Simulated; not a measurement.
# CaC2: levels of theory, part 3 of 4

This session takes CaC2 and sets out to relax the crystal, compare levels of theory and see how much the orientation of its molecular ions matters.

DFT PBE+D3(BJ), scalar-relativistic, plane waves, PAW. Steps at another level of theory say so in their titles or inputs.

## (10) The relaxation

Input file input.yaml:

```yaml
crystal:
  lattice:
    - [-1.9211790336, 2.0338676947, 3.276977897]
    - [1.9203832774, -1.8146501979, 3.0753055749]
    - [1.9221734377, 1.8154160715, -3.0758678293]
  atoms:
    - { symbol: Ca, position: [0.0, 0.0, 0.0] }
    - { symbol: C, position: [0.61166425, 0.5984030752, 1.0141820636] }
    - { symbol: C, position: [0.38833575, 0.4015969248, 0.9858179364] }
basis:
  ecutwfc: 420
kpoints:
  mp_grid: { grid: [8, 8, 8] }
hamiltonian:
  xc: pbe
  dispersion: d3bj
scf:
  occupations: { method: gaussian, width: 0.02 }
output:
  forces: true
  stress: true
  eigenvalues: true
  write_density: true
  write_potential: true
  elf: true
  volumetric_format: npy
relax:
  adjacent_minimum: "off"
  f_tol: 0.04
  max_steps: 70
  cell: { stress_tol: 0.2 }
```

Command:

```console
dft run input.yaml --threads 2 --pin off --max-ram 5120MiB --backend cpu --events-out ev --progress --plain --runs-dir out
```

Standard output:

```text
Warning: RAYON_NUM_THREADS=2 ignored (pool sized by the plan → 2); use --threads N
Engine: dft, aarch64-unknown-linux-gnu
Pseudopotentials: kind: paw
Pseudopotential: Ca, paw, valence charge 10, recommended cutoff 420 eV (normal), Ca.paw
Pseudopotential: C, paw, valence charge 4, recommended cutoff 420 eV (normal), C.paw
Functional definition: PBE
  parameter kappa = 0.804
  parameter beta = 0.06672455060314922
  exchange = pbe_x(kappa = kappa, mu = beta*pi^2/3)
  correlation = pbe_c(beta = beta)
Crystal: 3 atoms, lattice volume = 46.894 Å³
Basis set: ecut = 420 eV, 929 PW (Γ), exchange–correlation on 60×60×60 points (8 copies of the dense FFT grid, shifted against one another)
Bands: 13, of which v1, the nominal top of the filled ones, is band 9 counted from 1 (8 counted from 0)
Symmetry: 2 space group operations
Space group: P-1 (ITA 2), of the structure as read, at distance tolerance 3.6e-5 Å
k-points: 260 of 512
Non-local potential: Ca, projectors of the file, l = 0: 3, l = 1: 2, l = 2: 2
Non-local potential: C, projectors of the file, l = 0: 2, l = 1: 2, l = 2: 1
PAW form: soft (Blöchl's): semilocal exchange-correlation on the pseudo side does not see the compensation charge
PAW one-centre angular grid: Ca, 110 points (default); XC on 64 Gauss nodes
PAW one-centre angular grid: C, 110 points (default); XC on 64 Gauss nodes
Initial density: superposition of atomic densities (neutral atoms: chi_scale 0, normalization atom), corrected by the library's trained network
Initial wavefunctions: pseudopotential atomic-orbital guess
Functional: x = pbe(κ = 0.804, μ = 0.2195149727645171), c = pbe(β = 0.06672455060314922)
SCF iter   1: F=—  HF=-2319.264812 eV  |F-HF|=—  |Δ(HF+E_count)|=         —  Δρ=1.53e-3  dr2=6.62e-4  ethr=1.77e-3  ⟨swp⟩=6.4  Hψ=22419  notcnv=0
preconditioner: auto → none  [insulator: Δε(μ)=1.409 eV  Ē_g=15.476 eV  σ=0.020 eV  W_gap=1.00  n_scr=14 (ndim 8)  ℏωp=21.7 eV  f_vac=0.000  D(μ)=0.00/eV (n_scr^D=0)  ε∞_Penn≈3.0]
SCF iter   2: F=—  HF=-2319.266466 eV  |F-HF|=—  |Δ(HF+E_count)|=   1.65e-3  Δρ=9.63e-4  dr2=3.44e-4  ethr=3.68e-6  ⟨swp⟩=3.0  Hψ=9287  notcnv=0
SCF iter   3: F=—  HF=-2319.267005 eV  |F-HF|=—  |Δ(HF+E_count)|=   5.39e-4  Δρ=4.47e-4  dr2=3.61e-5  ethr=1.91e-6  ⟨swp⟩=2.0  Hψ=4890  notcnv=0
SCF iter   4: F=—  HF=-2319.267269 eV  |F-HF|=—  |Δ(HF+E_count)|=   2.65e-4  Δρ=1.04e-4  dr2=8.20e-6  ethr=2.01e-7  ⟨swp⟩=2.3  Hψ=4737  notcnv=0
SCF iter   5: F=—  HF=-2319.267268 eV  |F-HF|=—  |Δ(HF+E_count)|=   1.63e-6  Δρ=3.65e-5  dr2=1.07e-6  ethr=4.56e-8  ⟨swp⟩=2.2  Hψ=4350  notcnv=0
SCF iter   6: F=-2319.267267 eV  HF=-2319.267267 eV  |F-HF|=5.45e-8  |Δ(HF+E_count)|=   3.61e-7  Δρ=9.27e-6  dr2=6.62e-8  ethr=5.56e-10  ⟨swp⟩=7.0  Hψ=20342  notcnv=0
SCF 1 converged in 6 iterations: F = -2319.267267 eV  dr2 = 6.62e-8
relax step   1: F+E_penalty+E_count = -2319.26726744 eV  Δ(F+E_penalty+E_count) = +0.000e0 eV  max|allowed force component| = 1.034e-2 eV/Å  Δτ_max = 0.0000 Å  P = -0.083 GPa  Ω = 46.894 Å³  (6 SCF iters, dr2 threshold 1.00e-7 eV, accepted)
Initial density: handed on by an earlier stage of this run
Initial wavefunctions: pseudopotential atomic-orbital guess (no wavefunctions were taken with the density)
iter 1 solved again at ethr=1.13e-6 eV; its pass at ethr=3.10e-3 eV (dr2=2.04e-4 eV) is discarded
SCF iter   1: F=—  HF=-2319.267268 eV  |F-HF|=—  |Δ(HF+E_count)|=         —  Δρ=9.79e-6  dr2=7.29e-8  ethr=1.13e-6  ⟨swp⟩=3.1  Hψ=31308  notcnv=0
eigensolver tolerance schedule: the retry pair's looser diagonalisation over-reported the residual by 2792.56 of it (diagonalisation noise at an unbounded share of the residual, at the tolerance the schedule requests for it); recorded, not acted on — ethr = c·dr2/N_el stays at c = 1.0e-1
preconditioner: auto → none  [insulator: Δε(μ)=1.405 eV  Ē_g=15.475 eV  σ=0.020 eV  W_gap=1.00  n_scr=14 (ndim 8)  ℏωp=21.7 eV  f_vac=0.000  D(μ)=0.00/eV (n_scr^D=0)  ε∞_Penn≈3.0]
SCF iter   2: F=—  HF=-2319.267267 eV  |F-HF|=—  |Δ(HF+E_count)|=   8.53e-7  Δρ=3.43e-6  dr2=3.23e-9  ethr=4.05e-10  ⟨swp⟩=3.1  Hψ=6669  notcnv=0
iter 3 did not close the SCF: its close was put off for the readings that it lacked (scf_convergence_deferred on its scf_iter line)
SCF iter   3: F=-2319.267267 eV  HF=-2319.267267 eV  |F-HF|=4.55e-11  |Δ(HF+E_count)|=  4.38e-10  Δρ=1.42e-6  dr2=4.70e-10  ethr=1.79e-11  ⟨swp⟩=2.1  Hψ=4425  notcnv=0
iter 4 did not close the SCF: its close was put off for the readings that it lacked (scf_convergence_deferred on its scf_iter line)
SCF iter   4: F=-2319.267267 eV  HF=-2319.267267 eV  |F-HF|=5.46e-12  |Δ(HF+E_count)|=  8.05e-11  Δρ=1.49e-7  dr2=6.07e-12  ethr=2.61e-12  ⟨swp⟩=2.4  Hψ=5123  notcnv=0
iter 5 did not close the SCF: its close was put off for the readings that it lacked (scf_convergence_deferred on its scf_iter line)
SCF iter   5: F=-2319.267267 eV  HF=-2319.267267 eV  |F-HF|=1.36e-12  |Δ(HF+E_count)|=  6.37e-12  Δρ=3.38e-8  dr2=2.55e-13  ethr=1.00e-12  ⟨swp⟩=1.0  Hψ=3380  notcnv=0
iter 6 did not close the SCF: its close was put off for the readings that it lacked (scf_convergence_deferred on its scf_iter line)
SCF iter   6: F=-2319.267267 eV  HF=-2319.267267 eV  |F-HF|=9.09e-13  |Δ(HF+E_count)|=  4.55e-13  Δρ=8.58e-9  dr2=1.92e-14  ethr=1.00e-12  ⟨swp⟩=1.0  Hψ=3380  notcnv=0
SCF iter   7: F=-2319.267267 eV  HF=-2319.267267 eV  |F-HF|=4.55e-13  |Δ(HF+E_count)|=    0.00e0  Δρ=1.97e-9  dr2=1.17e-15  ethr=1.00e-12  ⟨swp⟩=3.1  Hψ=11288  notcnv=0
SCF 2 converged in 7 iterations: F = -2319.267267 eV  dr2 = 1.17e-15
relax step   2: F+E_penalty+E_count = -2319.26726747 eV  Δ(F+E_penalty+E_count) = -3.115e-8 eV  max|allowed force component| = 1.100e-2 eV/Å  Δτ_max = 0.0000 Å  P = -0.082 GPa  Ω = 46.894 Å³  stress off target by 1.86e-1 GPa  SCF on the basis re-selected at this cell (its energy is not comparable with the rows above)  (7 SCF iters)
basis re-selected at this cell: Δ(F+E_penalty+E_count) = -3.115e-8 eV, ΔP = +0.001 GPa vs the last step (what re-selecting the basis moved, of the pressure what is left beyond the Pulay correction that the steps carried, after the strain that the cell walked since its last selection, with what the two solves' SCF thresholds leave and, on support functions, any second-order correction that the steps lacked; it is no measure of the basis error at this ecutwfc). This SCF's stress stands 1.86e-1 GPa from its target on what of the cell is left free (relax.cell.stress_tol is 2.00e-1 GPa) and its largest allowed force component is 1.10e-2 eV/Å (relax.f_tol is 4.00e-2 eV/Å): within both
SCF converged after 7 iterations
Free energy (F): -2319.267267 eV
Harris-Foulkes:  -2319.267267 eV  (|F-HF|=4.55e-13)
Internal energy: -2319.267267 eV  (E = F + TS)
E sigma→0 (E₀):  -2319.267267 eV
Fermi energy:    5.738140 eV
--- Per-component energies (eV) ---
  E_band       = -147.394300
  E_kinetic    = 451.805039
  E_local      = -947.449776  (includes V_loc(G=0)·N_el)
  E_nonlocal   = 119.768707
  E_hartree    = 297.090856
  E_xc         = -232.490618
  E_vxc        = -288.853008  (∫ρ·V_xc dr)
  E_paw        = -1056.050006  (= ΣΔE_a)
  E_vpaw       = -76.846980  (= ΣTr[D̂ρ^β])
  E_aug_tail   = 0.000007  (compensation charges beyond the density's cutoff)
  E_ewald      = -951.376102
  E_disp       = -0.565374  (pairwise vdW)
  E_smearing   = -0.000000  (= −TS)
  E_closure    = -0.000000  (closes the sum)
  Σ components = -2319.267267   (vs F -2319.267267, Δ=0.00e0)
--- Forces (eV/Å), atoms counted from 1 ---
  atom   1  Ca     0.00000000     0.00000000     0.00000000
  atom   2  C     -0.00748236    -0.00339167     0.01099845
  atom   3  C      0.00748236     0.00339167    -0.01099845
  max |Σ_I F_I| component: 0.00e0 eV/Å
--- Stress (GPa, compression-positive) ---
       -0.161596      -0.008404       0.033474
       -0.008404      -0.113831       0.095314
        0.033474       0.095314       0.027960
  P = ⅓ Tr σ = -0.0825 GPa (-0.825 kbar)
--- Band table (eV; the first three rows and the last of 260) ---
  k-point 0: bands = ["-33.7650", "-14.7844", "-14.7772", "-14.6564", "-7.7421", "2.4380", "2.7912", "4.2137", "4.2603", "8.1418", "8.2918", "9.7671", "10.4624"]
  k-point 1: bands = ["-33.7623", "-14.8096", "-14.7923", "-14.6621", "-7.6406", "2.3213", "2.6383", "3.9650", "4.1028", "7.9025", "8.8546", "10.2025", "10.8096"]
  k-point 2: bands = ["-33.7559", "-14.8634", "-14.8221", "-14.6756", "-7.4637", "2.0616", "2.3731", "3.8272", "3.8746", "7.2150", "10.3806", "11.2133", "11.2815"]
  k-point 259: bands = ["-33.7551", "-14.8159", "-14.8068", "-14.7745", "-7.4455", "0.5644", "3.5596", "3.5632", "5.0345", "8.3818", "10.7922", "11.0997", "12.0228"]
--- Relaxed structure (1 steps of the walk, 1 accepted, 1 SCFs on fresh bases) ---
  F+E_penalty+E_count = -2319.26726747 eV   max|allowed force component| = 1.100e-2 eV/Å   (the final SCF, on the basis selected at the relaxed cell)
  cell:  # Å, volume = 46.8939 Å³
    - [-1.9211790336, 2.0338676947, 3.276977897]
    - [1.9203832774, -1.8146501979, 3.0753055749]
    - [1.9221734377, 1.8154160715, -3.0758678293]
  atoms:
    - { symbol: Ca, position: [0.0, 0.0, 0.0] }
    - { symbol: C, position: [0.61166425, 0.5984030751999999, 1.0141820636] }
    - { symbol: C, position: [0.38833574999999987, 0.40159692479999987, 0.9858179363999999] }
```

Run time: 8.6 s. Hardware: 2 threads of Arm Neoverse V2, shared host; peak memory 0.44 GiB.

Step by step:

```tsv
step	energy from step 1 (eV/cell)	largest force component (eV/Å)	pressure (GPa)	volume (Å³)
1	0.0000	0.0103	-0.08	46.89
2	0.0000	0.0110	-0.08	46.89
```

Step 1 is the start. Step 2 repeats the geometry before on a plane-wave basis chosen anew for that cell, so the energy can jump there without any move; the table keeps such jumps.

| input's cell | before | after | change |
| --- | --- | --- | --- |
| a (Å) | 4.309 | 4.309 | -0.0 % |
| b (Å) | 4.054 | 4.054 | -0.0 % |
| c (Å) | 4.056 | 4.056 | -0.0 % |
| volume (Å³/atom) | 15.63 | 15.63 | +0.0 % |

The maps below are laid out on this run's own conventional cell (a, b, c = 7.142, 3.843, 3.855 Å).

Density in a lattice plane of the grid's cell (edges 7.14 and 3.85 Å, at 0.000 of the third edge), which holds Ca and C.

Values in e/Å³, 6 rows by 12 columns:
```
2.40 0.26 0.04 0.03 0.03 0.06 0.14 0.40 0.72 0.37 0.31 2.30
0.09 0.04 0.03 0.03 0.09 0.31 0.91 1.58 1.81 0.37 0.11 0.17
0.04 0.04 0.03 0.10 0.57 1.56 2.76 1.56 0.57 0.10 0.03 0.04
0.09 0.17 0.11 0.37 1.81 1.58 0.91 0.31 0.09 0.03 0.03 0.04
2.40 2.30 0.31 0.37 0.72 0.40 0.14 0.06 0.03 0.03 0.04 0.26
6.91 2.79 0.14 0.11 0.10 0.06 0.04 0.06 0.10 0.11 0.14 2.79
```
Columns run along the first of these edges and rows up along the second, over one cell in 12 and 6 even steps from the bottom left corner. Atoms in the plane (fractional): Ca at (0.00, 0.00), C at (0.60, 0.61), C at (0.40, 0.39).

ELF in the same plane.

Ten even steps from ' ' (0.02) to '@' (0.95):
```
%%%%##..                ..==**##@@@@%%::..##%%%%
%%++                ::==++**##%%@@@@@@--..**%%%%
..              ::==**######--==@@@@@@--  ..--::
              --**####%%@@++  ::%%@@%%::        
          ..==%%%%**==##@@##==**%%%%==..        
          ::%%@@%%::  ++@@%%####**--            
..::--..  --@@@@@@==--######**==::              
%%%%%%**..--@@@@@@%%##**++==::                ++
%%%%%%##..::%%@@@@##**==..                ..##%%
##%%%%++  ..++**++--..      ..--++**++..  ++%%%%
```
Columns run along the first of these edges and rows up along the second, over one cell in 24 and 10 even steps from the bottom left corner. Atoms in the plane (fractional): Ca at (0.00, 0.00), C at (0.60, 0.61), C at (0.40, 0.39).

Both are smooth fields of the valence electrons: close to the nuclei they are not physical.

Maxima of ELF outside the ion cores: 0.96 on the C–Ca line, 0.8 Å from C; 0.96 in the shell around C, 0.8 Å from C; 0.90 on the C–C line, 0.6 Å from C.

(Part 3 of 4 ends here.)
